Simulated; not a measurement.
# LaSc3S: a trial structure relaxed, part 3 of 4

Aim: relax a trial structure of LaSc3S and see where it ends.

DFT PBE, scalar-relativistic, plane waves, PAW.

## (4) Spin check on a coarse mesh

Contents of input.yaml:

```yaml
crystal:
  lattice:
    - [5.1877348807, 0.0, 0.0]
    - [0.0, 5.1877348807, 0.0]
    - [0.0, 0.0, 5.1877348807]
  atoms:
    - { symbol: La, position: [0.5, 0.5, 0.5] }
    - { symbol: Sc, position: [0.0, 0.5, 0.5], spin: 1.0 }
    - { symbol: Sc, position: [0.5, 0.5, 0.0], spin: 1.0 }
    - { symbol: Sc, position: [0.5, 0.0, 0.5], spin: 1.0 }
    - { symbol: S, position: [0.0, 0.0, 0.0] }
basis:
  ecutwfc: 420
kpoints:
  mp_grid: { grid: [4, 4, 4] }
hamiltonian:
  xc: pbe
scf:
  occupations: { method: gaussian, width: 0.1 }
  lower_state_search: "off"
output:
  forces: true
  stress: true
  eigenvalues: true
  populations: true
magnetization:
  spin_polarized: true
```

Started as:

```bash
$ dft run input.yaml --threads 1 --pin off --max-ram 2048MiB --backend cpu --events-out ev --progress --plain --runs-dir out
```

Output, cut to the lines that bear on the results:

```text
[...]
SCF converged after 19 iterations
Magnetization: -0.0000 μB (25.0000 up, 25.0000 down)
Absolute magnetization: 0.0000 μB (∫|ρ↑−ρ↓|, with the PAW one-centre terms)
Spin contamination: 0.0000 ħ² per cell (⟨S²⟩ above its minimum at these occupations)
[...]
       -0.000000       0.220576       0.000000
        0.000000       0.000000       0.220576
  P = ⅓ Tr σ = 0.2206 GPa (2.206 kbar)
--- Band table (eV; the first three rows and the last of 20) ---
[...]
--- Löwdin populations: 5 sites ---
  site symbol       q [e]    m [muB]
     0     La     12.2027    -0.0000
     1     Sc     10.3458    -0.0000
     2     Sc     10.3458    -0.0000
     3     Sc     10.3458    -0.0000
     4      S      6.5916     0.0000
  spilling = 0.003368 (of n_electrons = 50.000000)
```

Wall time 12 s (1 thread of Arm Neoverse V2, shared host); peak memory 0.44 GiB.

Per atom:

```
atom  Löwdin electrons
 La1             12.20
 Sc2             10.35
 Sc3             10.35
 Sc4             10.35
  S5              6.59
```

The Löwdin counts miss 0.17 of the 50 electrons, which the atomic orbitals do not span, so they are no charges.

The same cell is solved with trial moments on Sc. The largest site moment that stays is 0.00 μB and the cell's total 0.00 μB. The workflow keeps spin only above 0.25 μB on a site, so the next run goes without spin.

## (5) Full relaxation

The end of the coarse run is made exact in the group found at a tolerance of 0.06 Å and reduced to its primitive cell.

Contents of input.yaml:

```yaml
crystal:
  lattice:
    - [5.1877348807, 0.0, 0.0]
    - [0.0, 5.1877348807, 0.0]
    - [0.0, 0.0, 5.1877348807]
  atoms:
    - { symbol: La, position: [0.5, 0.5, 0.5] }
    - { symbol: Sc, position: [0.0, 0.5, 0.5] }
    - { symbol: Sc, position: [0.5, 0.5, 0.0] }
    - { symbol: Sc, position: [0.5, 0.0, 0.5] }
    - { symbol: S, position: [0.0, 0.0, 0.0] }
basis:
  ecutwfc: 420
kpoints:
  mp_grid: { grid: [8, 8, 8] }
hamiltonian:
  xc: pbe
scf:
  occupations: { method: gaussian, width: 0.1 }
output:
  forces: true
  stress: true
  eigenvalues: true
relax:
  adjacent_minimum: "off"
  f_tol: 0.01
  max_steps: 80
  cell: { stress_tol: 0.05 }
```

Started as:

```bash
$ dft run input.yaml --threads 1 --pin off --max-ram 2048MiB --backend cpu --events-out ev --progress --plain --runs-dir out
```

Output:

```text
Warning: RAYON_NUM_THREADS=1 ignored (pool sized by the plan → 1); use --threads N
Engine: dft, aarch64-unknown-linux-gnu
Pseudopotentials: kind: paw
Pseudopotential: La, paw, valence charge 11, recommended cutoff 420 eV (normal), La.paw
Pseudopotential: Sc, paw, valence charge 11, recommended cutoff 420 eV (normal), Sc.paw
Pseudopotential: S, paw, valence charge 6, recommended cutoff 420 eV (normal), S.paw
Functional definition: PBE
  parameter kappa = 0.804
  parameter beta = 0.06672455060314922
  exchange = pbe_x(kappa = kappa, mu = beta*pi^2/3)
  correlation = pbe_c(beta = beta)
Crystal: 5 atoms, lattice volume = 139.615 Å³
Basis set: ecut = 420 eV, 2777 PW (Γ), exchange–correlation on 72×72×72 points (8 copies of the dense FFT grid, shifted against one another)
Bands: 30, of which v1, the nominal top of the filled ones, is band 25 counted from 1 (24 counted from 0)
Symmetry: 48 space group operations
Space group: Pm-3m (ITA 221), of the structure as read, at distance tolerance 5.2e-5 Å
k-points: 35 of 512
Non-local potential: La, projectors of the file, l = 0: 3, l = 1: 2, l = 2: 2, l = 3: 3
Non-local potential: Sc, projectors of the file, l = 0: 3, l = 1: 2, l = 2: 3, l = 3: 1
Non-local potential: S, projectors of the file, l = 0: 2, l = 1: 2, l = 2: 2
PAW form: soft (Blöchl's): semilocal exchange-correlation on the pseudo side does not see the compensation charge
PAW one-centre angular grid: La, 590 points (default); XC on 64 Gauss nodes
PAW one-centre angular grid: Sc, 590 points (default); XC on 64 Gauss nodes
PAW one-centre angular grid: S, 110 points (default); XC on 64 Gauss nodes
Initial density: superposition of atomic densities (neutral atoms: chi_scale 0, normalization atom), corrected by the library's trained network
Initial wavefunctions: pseudopotential atomic-orbital guess
Functional: x = pbe(κ = 0.804, μ = 0.2195149727645171), c = pbe(β = 0.06672455060314922)
SCF iter   1: F=—  HF=-13554.527134 eV  |F-HF|=—  |Δ(HF+E_count)|=         —  Δρ=7.74e-3  dr2=1.01e-1  ethr=1.77e-3  ⟨swp⟩=5.3  Hψ=4752  notcnv=0
preconditioner: auto → Kerker (q_TF=auto, 2.299 Å⁻¹)  [metal: Δε(μ)=0.026 eV  Ē_g=3.555 eV  σ=0.100 eV  W_gap=0.14  n_scr=26 (ndim 8)  ℏωp=13.3 eV  f_vac=0.000  D(μ)=5.04/eV (n_scr^D=32)]
SCF iter   2: F=—  HF=-13554.513934 eV  |F-HF|=—  |Δ(HF+E_count)|=   1.32e-2  Δρ=3.30e-3  dr2=1.21e-2  ethr=2.02e-4  ⟨swp⟩=2.9  Hψ=1927  notcnv=0
SCF iter   3: F=—  HF=-13554.516249 eV  |F-HF|=—  |Δ(HF+E_count)|=   2.31e-3  Δρ=1.52e-3  dr2=2.96e-3  ethr=2.41e-5  ⟨swp⟩=2.1  Hψ=1499  notcnv=0
SCF iter   4: F=—  HF=-13554.517194 eV  |F-HF|=—  |Δ(HF+E_count)|=   9.45e-4  Δρ=2.54e-4  dr2=1.91e-4  ethr=5.92e-6  ⟨swp⟩=2.0  Hψ=1515  notcnv=0
SCF iter   5: F=—  HF=-13554.517210 eV  |F-HF|=—  |Δ(HF+E_count)|=   1.62e-5  Δρ=5.77e-5  dr2=8.54e-6  ethr=3.82e-7  ⟨swp⟩=2.0  Hψ=1629  notcnv=0
SCF iter   6: F=—  HF=-13554.517177 eV  |F-HF|=—  |Δ(HF+E_count)|=   3.33e-5  Δρ=1.96e-5  dr2=7.73e-7  ethr=1.71e-8  ⟨swp⟩=2.0  Hψ=1840  notcnv=0
SCF iter   7: F=-13554.517177 eV  HF=-13554.517177 eV  |F-HF|=2.88e-8  |Δ(HF+E_count)|=   2.92e-7  Δρ=5.52e-6  dr2=6.15e-8  ethr=2.00e-10  ⟨swp⟩=8.0  Hψ=5040  notcnv=0
SCF 1 converged in 7 iterations: F = -13554.517177 eV  dr2 = 6.15e-8
relax step   1: F+E_penalty+E_count = -13554.51717719 eV  Δ(F+E_penalty+E_count) = +0.000e0 eV  max|allowed force component| = 5.025e-29 eV/Å  Δτ_max = 0.0000 Å  P = +0.691 GPa  Ω = 139.615 Å³  (7 SCF iters, dr2 threshold 1.00e-7 eV, accepted)
Crystal: 5 atoms, lattice volume = 141.849 Å³
Initial density: handed on by an earlier stage of this run
Initial wavefunctions: those handed on with the density
iter 1 solved again at ethr=1.00e-4 eV; its pass at ethr=3.10e-3 eV (dr2=5.01e-2 eV) is discarded
SCF iter   1: F=—  HF=-13554.531591 eV  |F-HF|=—  |Δ(HF+E_count)|=         —  Δρ=2.98e-3  dr2=5.02e-2  ethr=1.00e-4  ⟨swp⟩=1.0  Hψ=5883  notcnv=0
preconditioner: auto → Kerker (q_TF=auto, 2.293 Å⁻¹)  [metal: Δε(μ)=0.025 eV  Ē_g=3.522 eV  σ=0.100 eV  W_gap=0.14  n_scr=26 (ndim 8)  ℏωp=13.2 eV  f_vac=0.000  D(μ)=5.13/eV (n_scr^D=32)]
SCF iter   2: F=—  HF=-13554.525426 eV  |F-HF|=—  |Δ(HF+E_count)|=   6.17e-3  Δρ=1.38e-3  dr2=1.33e-2  ethr=1.00e-4  ⟨swp⟩=1.6  Hψ=1086  notcnv=0
SCF iter   3: F=—  HF=-13554.523140 eV  |F-HF|=—  |Δ(HF+E_count)|=   2.29e-3  Δρ=4.08e-4  dr2=5.44e-4  ethr=2.66e-5  ⟨swp⟩=2.0  Hψ=1413  notcnv=0
SCF iter   4: F=—  HF=-13554.523035 eV  |F-HF|=—  |Δ(HF+E_count)|=   1.05e-4  Δρ=1.73e-4  dr2=7.09e-5  ethr=1.09e-6  ⟨swp⟩=2.0  Hψ=1756  notcnv=0
SCF iter   5: F=—  HF=-13554.523012 eV  |F-HF|=—  |Δ(HF+E_count)|=   2.31e-5  Δρ=6.10e-5  dr2=5.94e-6  ethr=1.42e-7  ⟨swp⟩=2.6  Hψ=1816  notcnv=0
SCF iter   6: F=—  HF=-13554.523015 eV  |F-HF|=—  |Δ(HF+E_count)|=   2.70e-6  Δρ=1.58e-5  dr2=5.42e-7  ethr=1.19e-8  ⟨swp⟩=2.0  Hψ=1401  notcnv=0
SCF iter   7: F=-13554.523015 eV  HF=-13554.523015 eV  |F-HF|=1.81e-8  |Δ(HF+E_count)|=   1.63e-7  Δρ=4.32e-6  dr2=4.02e-8  ethr=1.00e-9  ⟨swp⟩=7.1  Hψ=4923  notcnv=0
SCF 2 converged in 7 iterations: F = -13554.523015 eV  dr2 = 4.02e-8
relax step   2: F+E_penalty+E_count = -13554.52301507 eV  Δ(F+E_penalty+E_count) = -5.838e-3 eV  max|allowed force component| = 1.444e-29 eV/Å  Δτ_max = 0.0000 Å  P = +0.192 GPa  Ω = 141.849 Å³  energy of the carried Pulay correction = -2.542e-4 eV  (7 SCF iters, dr2 threshold 5.00e-7 eV, accepted)
Crystal: 5 atoms, lattice volume = 142.728 Å³
Basis set: ecut = 420 eV, 2801 PW (Γ), exchange–correlation on 72×72×72 points (8 copies of the dense FFT grid, shifted against one another)
iter 1 solved again at ethr=1.52e-5 eV; its pass at ethr=3.10e-3 eV (dr2=7.60e-3 eV) is discarded
SCF iter   1: F=—  HF=-13554.524746 eV  |F-HF|=—  |Δ(HF+E_count)|=         —  Δρ=1.15e-3  dr2=7.49e-3  ethr=1.52e-5  ⟨swp⟩=1.1  Hψ=4967  notcnv=0
preconditioner: auto → Kerker (q_TF=auto, 2.291 Å⁻¹)  [metal: Δε(μ)=0.050 eV  Ē_g=3.472 eV  σ=0.100 eV  W_gap=0.26  n_scr=26 (ndim 8)  ℏωp=13.2 eV  f_vac=0.000  D(μ)=4.96/eV (n_scr^D=32)]
SCF iter   2: F=—  HF=-13554.523829 eV  |F-HF|=—  |Δ(HF+E_count)|=   9.17e-4  Δρ=5.31e-4  dr2=1.97e-3  ethr=1.50e-5  ⟨swp⟩=1.6  Hψ=1085  notcnv=0
SCF iter   3: F=—  HF=-13554.523490 eV  |F-HF|=—  |Δ(HF+E_count)|=   3.39e-4  Δρ=1.48e-4  dr2=7.68e-5  ethr=3.95e-6  ⟨swp⟩=2.0  Hψ=1433  notcnv=0
SCF iter   4: F=—  HF=-13554.523467 eV  |F-HF|=—  |Δ(HF+E_count)|=   2.28e-5  Δρ=4.14e-5  dr2=3.98e-6  ethr=1.54e-7  ⟨swp⟩=2.0  Hψ=1765  notcnv=0
SCF iter   5: F=—  HF=-13554.523468 eV  |F-HF|=—  |Δ(HF+E_count)|=   6.93e-7  Δρ=1.16e-5  dr2=2.16e-7  ethr=7.95e-9  ⟨swp⟩=2.1  Hψ=1455  notcnv=0
SCF iter   6: F=-13554.523468 eV  HF=-13554.523468 eV  |F-HF|=1.27e-8  |Δ(HF+E_count)|=   1.32e-7  Δρ=4.34e-6  dr2=3.81e-8  ethr=1.85e-10  ⟨swp⟩=7.5  Hψ=5105  notcnv=0
SCF 3 converged in 6 iterations: F = -13554.523468 eV  dr2 = 3.81e-8
relax step   3: F+E_penalty+E_count = -13554.52346763 eV  Δ(F+E_penalty+E_count) = -4.526e-4 eV  max|allowed force component| = 2.296e-29 eV/Å  Δτ_max = 0.0000 Å  P = +0.010 GPa  Ω = 142.728 Å³  energy of the carried Pulay correction = -3.532e-4 eV  (6 SCF iters, dr2 threshold 9.23e-8 eV, accepted)
Initial wavefunctions: pseudopotential atomic-orbital guess (no wavefunctions were taken with the density)
iter 1 solved again at ethr=4.19e-7 eV; its pass at ethr=3.10e-3 eV (dr2=2.10e-4 eV) is discarded
SCF iter   1: F=—  HF=-13554.523818 eV  |F-HF|=—  |Δ(HF+E_count)|=         —  Δρ=2.70e-5  dr2=1.59e-7  ethr=4.19e-7  ⟨swp⟩=3.6  Hψ=7910  notcnv=0
eigensolver tolerance schedule: the retry pair's looser diagonalisation over-reported the residual by 1316.10 of it (diagonalisation noise at 0.22 of the residual, at the tolerance the schedule requests for it); recorded, not acted on — ethr = c·dr2/N_el stays at c = 1.0e-1
preconditioner: auto → Kerker (q_TF=auto, 2.291 Å⁻¹)  [metal: Δε(μ)=0.058 eV  Ē_g=3.456 eV  σ=0.100 eV  W_gap=0.30  n_scr=26 (ndim 8)  ℏωp=13.2 eV  f_vac=0.000  D(μ)=4.94/eV (n_scr^D=32)]
SCF iter   2: F=—  HF=-13554.523809 eV  |F-HF|=—  |Δ(HF+E_count)|=   9.30e-6  Δρ=1.42e-5  dr2=4.72e-8  ethr=3.18e-10  ⟨swp⟩=3.1  Hψ=2477  notcnv=0
SCF iter   3: F=—  HF=-13554.523809 eV  |F-HF|=—  |Δ(HF+E_count)|=   1.70e-7  Δρ=2.43e-6  dr2=3.27e-9  ethr=9.44e-11  ⟨swp⟩=2.5  Hψ=1847  notcnv=0
SCF iter   4: F=—  HF=-13554.523809 eV  |F-HF|=—  |Δ(HF+E_count)|=   3.72e-9  Δρ=5.26e-7  dr2=4.53e-10  ethr=6.54e-12  ⟨swp⟩=2.2  Hψ=1397  notcnv=0
SCF iter   5: F=—  HF=-13554.523809 eV  |F-HF|=—  |Δ(HF+E_count)|=  3.84e-10  Δρ=1.57e-7  dr2=5.30e-11  ethr=1.00e-12  ⟨swp⟩=2.0  Hψ=1453  notcnv=0
SCF iter   6: F=-13554.523809 eV  HF=-13554.523809 eV  |F-HF|=1.82e-12  |Δ(HF+E_count)|=  3.09e-11  Δρ=3.87e-8  dr2=3.34e-12  ethr=1.00e-12  ⟨swp⟩=4.3  Hψ=3428  notcnv=0
SCF 4 converged in 6 iterations: F = -13554.523809 eV  dr2 = 3.34e-12
relax step   4: F+E_penalty+E_count = -13554.52380886 eV  Δ(F+E_penalty+E_count) = -3.412e-4 eV  max|allowed force component| = 1.457e-29 eV/Å  Δτ_max = 0.0000 Å  P = +0.009 GPa  Ω = 142.728 Å³  stress off target by 9.17e-3 GPa  SCF on the basis re-selected at this cell (its energy is not comparable with the rows above)  (6 SCF iters)
basis re-selected at this cell: Δ(F+E_penalty+E_count) = -3.412e-4 eV, ΔP = -0.001 GPa vs the last step (what re-selecting the basis moved, of the pressure what is left beyond the Pulay correction that the steps carried, after the strain that the cell walked since its last selection, with what the two solves' SCF thresholds leave and, on support functions, any second-order correction that the steps lacked; it is no measure of the basis error at this ecutwfc). This SCF's stress stands 9.17e-3 GPa from its target on what of the cell is left free (relax.cell.stress_tol is 5.00e-2 GPa) and its largest allowed force component is 1.46e-29 eV/Å (relax.f_tol is 1.00e-2 eV/Å): within both
SCF converged after 6 iterations
Free energy (F): -13554.523809 eV
Harris-Foulkes:  -13554.523809 eV  (|F-HF|=1.82e-12)
Internal energy: -13554.499099 eV  (E = F + TS)
E sigma→0 (E₀):  -13554.511454 eV
Entropy (-TS):   -0.024710 eV (-4.942 meV/atom)
Fermi energy:    8.149881 eV
--- Per-component energies (eV) ---
  E_band       = -613.490154
  E_kinetic    = 1097.644238
  E_local      = -3795.102553  (includes V_loc(G=0)·N_el)
  E_nonlocal   = 380.429563
  E_hartree    = 1374.668236
  E_xc         = -551.649971
  E_vxc        = -625.770329  (∫ρ·V_xc dr)
  E_paw        = -8885.617961  (= ΣΔE_a)
  E_vpaw       = -420.027634  (= ΣTr[D̂ρ^β])
  E_aug_tail   = 0.000033  (compensation charges beyond the density's cutoff)
  E_ewald      = -3174.870684
  E_smearing   = -0.024710  (= −TS)
  E_closure    = -0.000000  (closes the sum)
  Σ components = -13554.523809   (vs F -13554.523809, Δ=0.00e0)
--- Forces (eV/Å), atoms counted from 1 ---
  atom   1  La     0.00000000     0.00000000    -0.00000000
  atom   2  Sc    -0.00000000     0.00000000     0.00000000
  atom   3  Sc     0.00000000    -0.00000000     0.00000000
  atom   4  Sc    -0.00000000     0.00000000     0.00000000
  atom   5  S     -0.00000000     0.00000000     0.00000000
  max |Σ_I F_I| component: 4.77e-30 eV/Å
--- Stress (GPa, compression-positive) ---
        0.009166      -0.000000       0.000000
       -0.000000       0.009166      -0.000000
        0.000000      -0.000000       0.009166
  P = ⅓ Tr σ = 0.0092 GPa (0.092 kbar)
--- Band table (eV; the first three rows and the last of 35) ---
  k-point 0: bands = ["-41.6482", "-41.6284", "-41.6284", "-23.6592", "-20.4751", "-20.4751", "-20.4751", "-20.3333", "-20.3333", "-20.3333", "-20.3174", "-20.3174", "-20.3174", "-7.4404", "-7.4404", "-7.4404", "-3.7967", "5.7635", "5.8707", "5.8707", "5.8707", "6.1740", "6.1740", "6.1740", "6.7571", "6.7571", "8.2039", "8.2039", "9.4759", "9.8528"]
  k-point 1: bands = ["-41.6475", "-41.6290", "-41.6284", "-23.6842", "-20.4732", "-20.4732", "-20.4357", "-20.3339", "-20.3339", "-20.3334", "-20.3187", "-20.3187", "-20.3097", "-7.5240", "-7.4439", "-7.4439", "-3.7899", "5.3251", "5.7526", "5.7526", "6.1900", "6.3101", "6.3864", "6.3864", "6.7909", "6.9709", "8.2372", "8.3551", "9.4149", "9.7793"]
  k-point 2: bands = ["-41.6456", "-41.6307", "-41.6284", "-23.7421", "-20.4681", "-20.4681", "-20.3725", "-20.3357", "-20.3357", "-20.3337", "-20.3215", "-20.3215", "-20.2607", "-7.7222", "-7.4523", "-7.4523", "-3.7735", "4.8992", "5.6205", "5.6205", "6.2299", "6.7851", "6.7851", "6.8110", "6.8740", "7.4576", "8.3350", "8.7405", "9.2419", "9.6172"]
  k-point 34: bands = ["-41.6343", "-41.6343", "-41.6343", "-24.0976", "-20.3760", "-20.3760", "-20.3760", "-20.3211", "-20.3211", "-20.3053", "-20.3053", "-20.3053", "-19.7788", "-8.0389", "-8.0389", "-8.0389", "-3.7182", "5.1820", "5.1820", "5.1820", "7.6832", "7.6832", "7.6832", "8.4926", "8.4926", "8.4926", "8.5389", "9.1968", "9.1968", "9.1968"]
--- Relaxed structure (3 steps of the walk, 3 accepted, 1 SCFs on fresh bases) ---
  F+E_penalty+E_count = -13554.52380886 eV   max|allowed force component| = 1.457e-29 eV/Å   (the final SCF, on the basis selected at the relaxed cell)
  cell:  # Å, volume = 142.7282 Å³
    - [5.22600576486168, -1.925929944387236e-34, 1.6049416203226962e-34]
    - [6.419766481290787e-35, 5.22600576486168, -3.2098832406453934e-35]
    - [1.6049416203226962e-34, -3.2098832406453934e-35, 5.22600576486168]
  atoms:
    - { symbol: La, position: [0.5, 0.5, 0.5] }
    - { symbol: Sc, position: [-2.6683363343557557e-36, 0.5, 0.5] }
    - { symbol: Sc, position: [0.5, 0.5, -4.4472272238873886e-37] }
    - { symbol: Sc, position: [0.5, -4.253869518689102e-37, 0.5] }
    - { symbol: S, position: [4.2538695190018105e-37, 6.864198541493607e-37, 7.154235099487952e-37] }
```

Run time: 32 s. Hardware: 1 thread of Arm Neoverse V2, shared host; peak memory 0.47 GiB.

The steps of the relaxation:

```
step  energy from step 1 (eV/cell)  largest force component (eV/Å)  pressure (GPa)  volume (Å³)
   1                        0.0000                          0.0000            0.69       139.62
   2                       -0.0058                          0.0000            0.19       141.85
   3                       -0.0063                          0.0000            0.01       142.73
   4                       -0.0066                          0.0000            0.01       142.73
```

Step 1 is the start. Step 4 repeats the geometry before it on a plane-wave basis chosen anew for that cell, so its energy need not be comparable with the rows above.

|  | before | after | change |
| --- | --- | --- | --- |
| a (Å) | 5.188 | 5.226 | +0.7 % |
| b (Å) | 5.188 | 5.226 | +0.7 % |
| c (Å) | 5.188 | 5.226 | +0.7 % |
| volume (Å³/atom) | 27.92 | 28.55 | +2.2 % |
| shortest distance (Å) | 2.594 | 2.613 | +0.7 % |
| space group (0.01 Å) | Pm-3m | Pm-3m | same |

The run keeps the 48 symmetry operations of the start, so it could not have lowered the symmetry.

(Continued in part 4 of 4.)
